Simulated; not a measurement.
# ZnO (zincite): optical response by level, part 2 of 3

How does ZnO (zincite) absorb light if electrons and holes don't interact? Plan: HSE06 for the gap; optics with PBE on 9×9×4; optics with r2SCAN on 9×9×4; optics with PBE and scissors to the HSE06 gap on 9×9×4.

Plane waves, PAW; no local fields, no excitons.

## (3) Optics, PBE

Contents of input.yaml:

```yaml
crystal:
  lattice:
    - [3.2353522091, 0.0, 0.0]
    - [-1.6176761045, 2.8018972033, 0.0]
    - [0.0, 0.0, 5.2109131157]
  atoms:
    - { symbol: Zn, position: [0.3333333333, 0.6666666667, 0.499655108] }
    - { symbol: Zn, position: [0.6666666667, 0.3333333333, -0.000344892] }
    - { symbol: O, position: [0.6666666667, 0.3333333333, 0.379354892] }
    - { symbol: O, position: [0.3333333333, 0.6666666667, 0.879354892] }
kpoints:
  mp_grid: { grid: [9, 9, 4] }
hamiltonian:
  xc: pbe
scf:
  occupations: { method: fixed }
output:
  optics:
    e_range: [0, 12]
    de: 0.05
    sigma: 0.1
    bands: { spectra_wanted_up_to: 12 }
```

The run is started by

```bash
dft run input.yaml --threads 4 --pin off --max-ram 3686MiB --backend cpu --events-out ev --progress --plain --runs-dir out
```

What it wrote:

```text
Warning: RAYON_NUM_THREADS=4 ignored (pool sized by the plan → 4); use --threads N
Engine: dft, aarch64-unknown-linux-gnu
Pseudopotentials: kind: paw
Pseudopotential: Zn, paw, valence charge 12, recommended cutoff 420 eV (normal), Zn.paw
Pseudopotential: O, paw, valence charge 6, recommended cutoff 420 eV (normal), O.paw
Functional definition: PBE
  parameter kappa = 0.804
  parameter beta = 0.06672455060314922
  exchange = pbe_x(kappa = kappa, mu = beta*pi^2/3)
  correlation = pbe_c(beta = beta)
Crystal: 4 atoms, lattice volume = 47.238 Å³
Basis set: ecut = 420 eV, 941 PW (Γ)
Bands: 22, of which v1, the nominal top of the filled ones, is band 18 counted from 1 (17 counted from 0)
Symmetry: 12 space group operations
Space group: P63mc (ITA 186), of the structure as read, at distance tolerance 3.6e-5 Å
k-points: 36 of 324 (time reversal used)
Non-local potential: Zn, projectors of the file, l = 0: 2, l = 1: 2, l = 2: 3, l = 3: 1
Non-local potential: O, projectors of the file, l = 0: 2, l = 1: 2, l = 2: 1
PAW form: soft (Blöchl's): semilocal exchange-correlation on the pseudo side does not see the compensation charge
PAW one-centre angular grid: Zn, 590 points (default); XC on 64 Gauss nodes
PAW one-centre angular grid: O, 110 points (default); XC on 64 Gauss nodes
Initial density: superposition of atomic densities (neutral atoms: chi_scale 0, normalization atom), corrected by the library's trained network
Initial wavefunctions: pseudopotential atomic-orbital guess
Functional: x = pbe(κ = 0.804, μ = 0.2195149727645171), c = pbe(β = 0.06672455060314922)
SCF iter   1: F=—  HF=-7773.654061 eV  |F-HF|=—  |Δ(HF+E_count)|=         —  Δρ=6.84e-4  dr2=6.92e-5  ethr=1.77e-3  ⟨swp⟩=5.2  Hψ=3207  notcnv=0  defer=66
preconditioner: auto → Resta (q_TF=auto, 2.608 Å⁻¹)  ε∞=7.5  [insulator: Δε(μ)=0.810 eV  Ē_g=12.749 eV  n_scr=22 (ndim 8)  ℏωp=32.4 eV  f_vac=0.034  ε∞_Penn≈7.5]
SCF iter   2: F=—  HF=-7773.654954 eV  |F-HF|=—  |Δ(HF+E_count)|=   8.94e-4  Δρ=3.96e-4  dr2=2.39e-5  ethr=1.92e-7  ⟨swp⟩=2.9  Hψ=2096  notcnv=0  defer=70
SCF iter   3: F=—  HF=-7773.655044 eV  |F-HF|=—  |Δ(HF+E_count)|=   8.92e-5  Δρ=2.19e-4  dr2=1.03e-5  ethr=6.64e-8  ⟨swp⟩=2.0  Hψ=1386  notcnv=0  defer=30
SCF iter   4: F=—  HF=-7773.655082 eV  |F-HF|=—  |Δ(HF+E_count)|=   3.83e-5  Δρ=7.09e-5  dr2=1.73e-6  ethr=2.87e-8  ⟨swp⟩=2.0  Hψ=1469  notcnv=0  defer=33
SCF iter   5: F=—  HF=-7773.655081 eV  |F-HF|=—  |Δ(HF+E_count)|=   1.24e-6  Δρ=2.03e-5  dr2=1.71e-7  ethr=4.80e-9  ⟨swp⟩=2.4  Hψ=1392  notcnv=0  defer=1
SCF iter   6: F=—  HF=-7773.655081 eV  |F-HF|=—  |Δ(HF+E_count)|=   2.33e-7  Δρ=1.13e-5  dr2=3.33e-8  ethr=4.74e-10  ⟨swp⟩=2.0  Hψ=1368  notcnv=0  defer=1
SCF iter   7: F=—  HF=-7773.655081 eV  |F-HF|=—  |Δ(HF+E_count)|=   7.14e-8  Δρ=2.56e-6  dr2=3.21e-9  ethr=9.25e-11  ⟨swp⟩=2.0  Hψ=1391  notcnv=0  defer=1
SCF iter   8: F=—  HF=-7773.655081 eV  |F-HF|=—  |Δ(HF+E_count)|=   1.01e-9  Δρ=6.98e-7  dr2=2.41e-10  ethr=8.93e-12  ⟨swp⟩=2.0  Hψ=1356  notcnv=0  defer=1
SCF iter   9: F=-7773.655081 eV  HF=-7773.655081 eV  |F-HF|=6.37e-12  |Δ(HF+E_count)|=  2.12e-10  Δρ=1.28e-7  dr2=5.75e-12  ethr=1.00e-12  ⟨swp⟩=3.2  Hψ=3252  notcnv=0
SCF 1 converged in 9 iterations: F = -7773.655081 eV  dr2 = 5.75e-12
NSCF: frozen V_eff on 36 k-points
Optics k sum: 0 of 36 k-points
[...]
NSCF: frozen V_eff on 1 k-points
NSCF: frozen V_eff on 1 k-points
output.optics: what the bands over the 33 summed would add to eps1, eps2 and the energy-loss function is held between a lower and an upper bound (7 Lanczos steps). eps1, eps2 and their loss function (loss_summed_bands) are given on every row as the summed bands alone make them. Along an axis, on a row where the two bounds hold the loss function to about 1 % of the greater of itself and 0.5 % of |1/eps|, its cell (loss_completed) is given, with the completed eps1 and eps2 that it is formed of (a cell that is left empty reads nan in the table and null in the record). The two bounds hold it so along every axis on all 241 rows up to 12.000 eV. The run works to bound the rows up to 12.000 eV and no higher ones: a peak of the loss function over that energy may be left empty with no warning. To have the run work for it, set output.optics.bands.spectra_wanted_up_to to a higher energy. perfect_screening_sum, loss_f_sum_n_eff and, beside carriers, perfect_screening_limit are those of loss_summed_bands: over the bounded function the two sums would run over rows that are not all bounded, and lack what the bands left out lay past the top of the energy grid. Bounded is said of the bands left out alone, which are those that the basis at basis.ecutwfc holds: it says nothing of that cutoff, of the k-point mesh, of what the sum inside its cells errs by (eps2_relative_error), of the factors of all_electron_strengths, nor of how far the SCF is converged. The bands left out are taken at the k-points, and what their mean over the points' cells stands off that by is in neither bound: the run's estimate of it, which the test of a row counts in, is 0.03 % of |eps| at the most among the values given; where the mean stood off by over 0.5 % the points' spread read 0.1 to 3 times that
SCF converged after 9 iterations
Free energy (F): -7773.655081 eV
Harris-Foulkes:  -7773.655081 eV  (|F-HF|=6.37e-12)
Internal energy: -7773.655081 eV  (E = F + TS)
E sigma→0 (E₀):  -7773.655081 eV
Fermi energy:    7.343612 eV
--- Per-component energies (eV) ---
  E_band       = 68.845191
  E_kinetic    = 612.399844
  E_local      = -3991.612606  (includes V_loc(G=0)·N_el)
  E_nonlocal   = 1335.454625
  E_hartree    = 1641.062322
  E_xc         = -420.214411
  E_vxc        = -290.213218  (∫ρ·V_xc dr)
  E_paw        = -3980.484619  (= ΣΔE_a)
  E_vpaw       = -879.312348  (= ΣTr[D̂ρ^β])
  E_aug_tail   = 0.004192  (compensation charges beyond the density's cutoff)
  E_ewald      = -2970.264427
  E_smearing   = -0.000000  (= −TS)
  E_closure    = -0.000000  (closes the sum)
  Σ components = -7773.655081   (vs F -7773.655081, Δ=0.00e0)
--- Band table (eV; the first three rows and the last of 36) ---
  k-point 0: bands = ["-10.7977", "-10.0614", "1.5981", "1.5981", "1.6516", "1.6608", "1.7920", "1.7920", "2.8000", "2.8000", "3.0131", "3.0131", "3.2925", "6.5436", "6.5436", "7.2510", "7.3436", "7.3436", "8.1515", "12.6093", "15.5778", "20.3008"]
  k-point 1: bands = ["-10.6951", "-10.1747", "1.4665", "1.5439", "1.6142", "1.6142", "1.7501", "1.7501", "2.8418", "2.8418", "2.9938", "2.9938", "3.9178", "6.3046", "6.6629", "6.6629", "7.2288", "7.2288", "9.2851", "12.0873", "16.0563", "19.6789"]
  k-point 2: bands = ["-10.4402", "-10.4402", "1.3894", "1.3894", "1.6695", "1.6695", "1.6695", "1.6695", "2.9287", "2.9287", "2.9287", "2.9287", "5.0920", "5.0920", "6.9478", "6.9478", "6.9478", "6.9478", "10.8211", "10.8211", "17.4544", "17.4544"]
  k-point 35: bands = ["-9.9206", "-9.9206", "1.5768", "1.5768", "1.8094", "1.8094", "2.3707", "2.3707", "2.8060", "2.8060", "3.3361", "3.3361", "3.6164", "3.6164", "4.6308", "4.6308", "6.0846", "6.0846", "15.3762", "15.3762", "15.3848", "15.3848"]
```

Wall time 22 s (4 threads of Arm Neoverse V2, shared host); peak memory 0.73 GiB.

From the head of optics.tsv:

```
# eps_inf(xx yy zz) = 5.168487 5.168487 5.204909
# eps_inf_bands = all
# eps_inf_summed_bands(xx yy zz) = 4.950186 4.950186 4.988050
# eps_inf_completed(xx yy zz) = 5.168487 5.168487 5.204909
# eps2_relative_error = 0.0006
# eps_inf_relative_error = 0.0048
# f_sum_n_eff(xx yy zz) = 11.400328 11.400328 11.414879 of n_electrons = 36.000000
# n_bands = 33
# n_bands_set_by = photon_energy
# valid_up_to_ev = 21.029785
# least_direct_gap_ev = 8.079329e-1 at k(fractional) = 0.000000 0.000000 0.000000, k_point = 0, channel = 0, bands = 17 18 (counted from 0)
```

The dielectric function from optics.tsv (yy equals xx), one row in 6 (narrow peaks fall between the rows):

```tsv
E (eV)	ε₂ xx	ε₂ zz	ε₁ xx	ε₁ zz
0.55	0.00	0.00	5.22	5.20
0.85	0.66	0.18	6.00	5.88
1.15	1.55	1.45	5.22	5.64
1.45	1.64	1.71	4.68	5.01
1.75	1.60	1.75	4.34	4.60
2.05	1.54	1.73	4.11	4.31
2.35	1.48	1.69	3.97	4.11
2.65	1.42	1.64	3.87	3.96
2.95	1.38	1.59	3.80	3.85
3.25	1.35	1.56	3.77	3.78
3.55	1.33	1.53	3.75	3.74
3.85	1.33	1.51	3.76	3.71
4.15	1.34	1.50	3.77	3.71
4.45	1.37	1.51	3.80	3.72
4.75	1.42	1.53	3.84	3.75
5.05	1.49	1.58	3.89	3.80
5.35	1.59	1.65	3.96	3.86
5.65	1.73	1.76	4.04	3.95
5.95	1.98	1.93	4.13	4.05
6.25	2.30	2.21	4.02	4.19
6.55	2.81	2.95	3.88	4.29
6.85	2.62	3.25	3.28	3.20
7.15	2.71	2.89	3.21	2.79
7.45	2.52	2.61	2.91	2.72
7.75	2.33	2.45	2.89	2.74
8.05	2.18	2.37	2.94	2.83
8.35	2.07	2.39	3.15	2.98
8.65	2.23	2.66	3.39	3.10
8.95	2.41	3.03	3.58	2.84
9.25	2.79	2.95	3.71	2.48
9.55	3.03	2.58	3.82	2.32
9.85	4.02	2.53	4.13	2.48
10.15	4.98	2.38	3.13	2.91
10.45	4.86	2.92	2.01	3.38
10.75	4.70	4.50	1.88	3.58
11.05	4.35	3.68	1.03	1.47
11.35	3.64	3.20	0.43	1.87
11.65	3.20	3.14	1.29	2.60
11.95	4.15	4.86	1.07	2.91
```

The columns hold the bands summed alone, whose ε₁ at zero energy is 4.95 (xx, yy), 4.99 (zz), below the completed ε∞ of 5.17 (xx, yy), 5.20 (zz).

Tallest peaks of ε₂ (mean of the periodic axes): 4.2 at 10.30 eV, 4.2 at 10.45 eV, 4.9 at 10.85 eV.

## (4) Optics, r2SCAN

input.yaml, as its differences from that of step 3:

```diff
@@ -13,3 +13,3 @@
 hamiltonian:
-  xc: pbe
+  xc: r2scan
 scf:
```

The run is started by

```bash
dft run input.yaml --threads 4 --pin off --max-ram 3686MiB --backend cpu --events-out ev --progress --plain --runs-dir out
```

What it wrote:

```text
Warning: RAYON_NUM_THREADS=4 ignored (pool sized by the plan → 4); use --threads N
[... 2 set-up lines as earlier in the session ...]
Pseudopotential: Zn, paw, valence charge 12, recommended cutoff 500 eV (meta_gga), Zn.paw
Pseudopotential: O, paw, valence charge 6, recommended cutoff 500 eV (meta_gga), O.paw
Functional definition: r2SCAN
  parameter k0 = 0.174
  parameter k1 = 0.065
  parameter a1 = 4.9479
  exchange = r2scan_x(k0 = k0, k1 = k1, a1 = a1)
  correlation = r2scan_c
Crystal: 4 atoms, lattice volume = 47.238 Å³
Basis set: ecut = 500 eV, 1165 PW (Γ), exchange–correlation on 96×96×160 points (64 copies of the dense FFT grid, shifted against one another)
Bands: 22, of which v1, the nominal top of the filled ones, is band 18 counted from 1 (17 counted from 0)
[... 2 set-up lines as earlier in the session ...]
k-points: 36 of 324 (time reversal used)
[... 3 set-up lines as earlier in the session ...]
PAW frozen core: Zn, regenerated for the run's functional (the file was generated under x = pbe(κ = 0.804, μ = 0.2195149727645171), c = pbe(β = 0.06672455060314922))
PAW frozen core: O, regenerated for the run's functional (the file was generated under x = pbe(κ = 0.804, μ = 0.2195149727645171), c = pbe(β = 0.06672455060314922))
PAW one-centre angular grid: Zn, 590 points (default); XC on 261 of its mesh's 2673 points in the sphere
PAW one-centre angular grid: O, 302 points (default); XC on 160 Gauss nodes
[... 2 set-up lines as earlier in the session ...]
Functional: x = r2scan, c = r2scan; τ floored in thin density (d = 2e-4 eV/Å³)
SCF iter   1: F=—  HF=-7789.831860 eV  |F-HF|=—  |Δ(HF+E_count)|=         —  Δρ=2.03e-2  dr2=9.47e-2  dr2_τ=1.00e-1  ethr=1.77e-3  ⟨swp⟩=4.9  Hψ=3100  notcnv=0  defer=64
preconditioner: auto → Resta (q_TF=auto, 2.608 Å⁻¹)  ε∞=6.6  [insulator: Δε(μ)=1.381 eV  Ē_g=13.718 eV  n_scr=22 (ndim 8)  ℏωp=32.4 eV  f_vac=0.033  ε∞_Penn≈6.6]
SCF iter   2: F=—  HF=-7789.856393 eV  |F-HF|=—  |Δ(HF+E_count)|=   2.45e-2  Δρ=4.96e-3  dr2=9.44e-3  dr2_τ=6.74e-4  ethr=2.63e-4  ⟨swp⟩=2.2  Hψ=1751  notcnv=0  defer=63
SCF iter   3: F=—  HF=-7789.853798 eV  |F-HF|=—  |Δ(HF+E_count)|=   2.60e-3  Δρ=4.78e-3  dr2=5.41e-3  dr2_τ=2.14e-4  ethr=2.62e-5  ⟨swp⟩=2.0  Hψ=1442  notcnv=0  defer=70
SCF iter   4: F=—  HF=-7789.852603 eV  |F-HF|=—  |Δ(HF+E_count)|=   1.19e-3  Δρ=5.55e-4  dr2=1.15e-4  dr2_τ=2.68e-5  ethr=1.50e-5  ⟨swp⟩=3.0  Hψ=1426  notcnv=0  defer=70
SCF iter   5: F=—  HF=-7789.852681 eV  |F-HF|=—  |Δ(HF+E_count)|=   7.75e-5  Δρ=2.95e-4  dr2=2.40e-5  dr2_τ=2.03e-6  ethr=3.21e-7  ⟨swp⟩=2.3  Hψ=1347  notcnv=0  defer=38
SCF iter   6: F=—  HF=-7789.852703 eV  |F-HF|=—  |Δ(HF+E_count)|=   2.27e-5  Δρ=4.49e-5  dr2=1.06e-6  dr2_τ=1.60e-8  ethr=6.67e-8  ⟨swp⟩=2.0  Hψ=1274  notcnv=0
SCF iter   7: F=—  HF=-7789.852703 eV  |F-HF|=—  |Δ(HF+E_count)|=   4.02e-7  Δρ=1.64e-5  dr2=1.09e-7  dr2_τ=7.01e-9  ethr=2.94e-9  ⟨swp⟩=2.0  Hψ=1371  notcnv=0
SCF iter   8: F=—  HF=-7789.852703 eV  |F-HF|=—  |Δ(HF+E_count)|=   2.37e-8  Δρ=1.03e-5  dr2=4.75e-8  dr2_τ=3.76e-9  ethr=3.02e-10  ⟨swp⟩=2.0  Hψ=1440  notcnv=0
SCF iter   9: F=—  HF=-7789.852703 eV  |F-HF|=—  |Δ(HF+E_count)|=   1.04e-8  Δρ=2.19e-6  dr2=2.08e-9  dr2_τ=8.03e-11  ethr=1.32e-10  ⟨swp⟩=2.3  Hψ=1101  notcnv=0
SCF iter  10: F=—  HF=-7789.852703 eV  |F-HF|=—  |Δ(HF+E_count)|=  3.67e-10  Δρ=8.19e-7  dr2=2.65e-10  dr2_τ=9.83e-12  ethr=5.76e-12  ⟨swp⟩=2.1  Hψ=1327  notcnv=0
SCF iter  11: F=-7789.852703 eV  HF=-7789.852703 eV  |F-HF|=2.73e-12  |Δ(HF+E_count)|=  6.73e-11  Δρ=6.19e-8  dr2=1.72e-12  dr2_τ=5.81e-14  ethr=1.00e-12  ⟨swp⟩=2.2  Hψ=2943  notcnv=0
SCF 1 converged in 11 iterations: F = -7789.852703 eV  dr2 = 1.72e-12
NSCF: frozen V_eff on 36 k-points
Optics k sum: 0 of 36 k-points
[...]
NSCF: frozen V_eff on 1 k-points
NSCF: frozen V_eff on 1 k-points
output.optics: what the bands over the 33 summed would add to eps1, eps2 and the energy-loss function is held between a lower and an upper bound (8 Lanczos steps). eps1, eps2 and their loss function (loss_summed_bands) are given on every row as the summed bands alone make them. Along an axis, on a row where the two bounds hold the loss function to about 1 % of the greater of itself and 0.5 % of |1/eps|, its cell (loss_completed) is given, with the completed eps1 and eps2 that it is formed of (a cell that is left empty reads nan in the table and null in the record). The two bounds hold it so along every axis on all 241 rows up to 12.000 eV. The run works to bound the rows up to 12.000 eV and no higher ones: a peak of the loss function over that energy may be left empty with no warning. To have the run work for it, set output.optics.bands.spectra_wanted_up_to to a higher energy. perfect_screening_sum, loss_f_sum_n_eff and, beside carriers, perfect_screening_limit are those of loss_summed_bands: over the bounded function the two sums would run over rows that are not all bounded, and lack what the bands left out lay past the top of the energy grid. Bounded is said of the bands left out alone, which are those that the basis at basis.ecutwfc holds: it says nothing of that cutoff, of the k-point mesh, of what the sum inside its cells errs by (eps2_relative_error), of the factors of all_electron_strengths, nor of how far the SCF is converged. The bands left out are taken at the k-points, and what their mean over the points' cells stands off that by is in neither bound: the run's estimate of it, which the test of a row counts in, is 0.04 % of |eps| at the most among the values given; where the mean stood off by over 0.5 % the points' spread read 0.1 to 3 times that
SCF converged after 11 iterations
Free energy (F): -7789.852703 eV
Harris-Foulkes:  -7789.852703 eV  (|F-HF|=2.73e-12)
Internal energy: -7789.852703 eV  (E = F + TS)
E sigma→0 (E₀):  -7789.852703 eV
Fermi energy:    6.969326 eV
--- Per-component energies (eV) ---
  E_band       = 49.665183
  E_kinetic    = 612.817474
  E_local      = -4005.939766  (includes V_loc(G=0)·N_el)
  E_nonlocal   = 1342.604368
  E_hartree    = 1653.192532
  E_xc         = -392.761942
  E_vxc        = -315.764051  (∫ρ·V_xc dr)
  E_paw        = -4029.073685  (= ΣΔE_a)
  E_vpaw       = -909.586724  (= ΣTr[D̂ρ^β])
  E_aug_tail   = 0.001863  (compensation charges beyond the density's cutoff)
  E_vtau       = 19.146953  (kinetic-family band-sum trace: ∫τ·v_τ [+ j·A + Jᵃ·Aᵃ] dr)
  E_ewald      = -2970.264427
  E_core_change = -0.429119  (= ΣΔE_core)
  E_smearing   = -0.000000  (= −TS)
  E_closure    = 0.000000  (closes the sum)
  Σ components = -7789.852703   (vs F -7789.852703, Δ=0.00e0)
--- Band table (eV; the first three rows and the last of 36) ---
  k-point 0: bands = ["-12.1576", "-11.4582", "1.1136", "1.1136", "1.1704", "1.2393", "1.3202", "1.3202", "2.3811", "2.3811", "2.5891", "2.5891", "2.8643", "6.1543", "6.1543", "6.8732", "6.9693", "6.9693", "8.2070", "12.8565", "15.8020", "20.7366"]
  k-point 1: bands = ["-12.0596", "-11.5653", "1.0304", "1.0703", "1.1319", "1.1319", "1.2767", "1.2767", "2.4216", "2.4216", "2.5699", "2.5699", "3.5080", "5.9763", "6.2762", "6.2762", "6.8528", "6.8528", "9.2977", "12.2724", "16.3343", "20.1117"]
  k-point 2: bands = ["-11.8170", "-11.8170", "0.9335", "0.9335", "1.1920", "1.1920", "1.1920", "1.1920", "2.5061", "2.5061", "2.5061", "2.5061", "4.7200", "4.7200", "6.5672", "6.5672", "6.5672", "6.5672", "10.9083", "10.9083", "17.8131", "17.8131"]
  k-point 35: bands = ["-11.3245", "-11.3245", "1.1381", "1.1381", "1.3442", "1.3442", "1.9230", "1.9230", "2.3872", "2.3872", "2.9042", "2.9042", "3.2180", "3.2180", "4.2271", "4.2271", "5.6802", "5.6802", "15.4977", "15.4977", "15.7012", "15.7012"]
```

Run time: 29 s. Hardware: 4 threads of Arm Neoverse V2, shared host; peak memory 0.87 GiB.

From the head of optics.tsv:

```
# eps_inf(xx yy zz) = 4.354558 4.354558 4.399359
# eps_inf_bands = all
# eps_inf_summed_bands(xx yy zz) = 4.142014 4.142014 4.187901
# eps_inf_completed(xx yy zz) = 4.354558 4.354558 4.399359
# eps2_relative_error = 0.0005
# eps_inf_relative_error = 0.0047
# f_sum_n_eff(xx yy zz) = 11.682011 11.682011 11.693083 of n_electrons = 36.000000
# n_bands = 33
# n_bands_set_by = photon_energy
# valid_up_to_ev = 21.892585
# least_direct_gap_ev = 1.237680e0 at k(fractional) = 0.000000 0.000000 0.000000, k_point = 0, channel = 0, bands = 17 18 (counted from 0)
```

The dielectric function from optics.tsv (yy equals xx), one row in 8 (narrow peaks fall between the rows):

```csv
E (eV),ε₂ xx,ε₂ zz,ε₁ xx,ε₁ zz
1.00,0.00,0.00,4.50,4.49
1.40,0.89,0.57,4.93,5.19
1.80,1.24,1.28,4.30,4.57
2.20,1.27,1.38,3.95,4.16
2.60,1.23,1.39,3.75,3.89
3.00,1.19,1.37,3.63,3.71
3.40,1.16,1.33,3.56,3.60
3.80,1.14,1.31,3.53,3.53
4.20,1.14,1.29,3.52,3.50
4.60,1.16,1.29,3.54,3.49
5.00,1.20,1.31,3.58,3.52
5.40,1.26,1.35,3.64,3.56
5.80,1.36,1.43,3.72,3.63
6.20,1.52,1.55,3.82,3.74
6.60,1.82,1.77,3.94,3.88
7.00,2.23,2.25,3.88,4.09
7.40,2.49,2.99,3.23,3.18
7.80,2.55,2.59,3.00,2.71
8.20,2.29,2.34,2.80,2.67
8.60,2.11,2.24,2.81,2.76
9.00,2.05,2.37,3.07,2.94
9.40,2.25,2.80,3.20,2.76
9.80,2.53,2.76,3.25,2.27
10.20,2.64,2.35,3.62,2.27
10.60,4.10,2.24,3.61,2.42
11.00,4.82,2.30,2.37,3.01
11.40,4.00,3.39,1.99,3.55
11.80,4.43,3.45,0.79,1.49
```

The columns hold the bands summed alone, whose ε₁ at zero energy is 4.14 (xx, yy), 4.19 (zz), below the completed ε∞ of 4.35 (xx, yy), 4.40 (zz).

Tallest peaks of ε₂ (mean of the periodic axes): 3.6 at 10.70 eV, 4.0 at 11.00 eV, 4.5 at 11.60 eV.

[end of part 2 of 3]
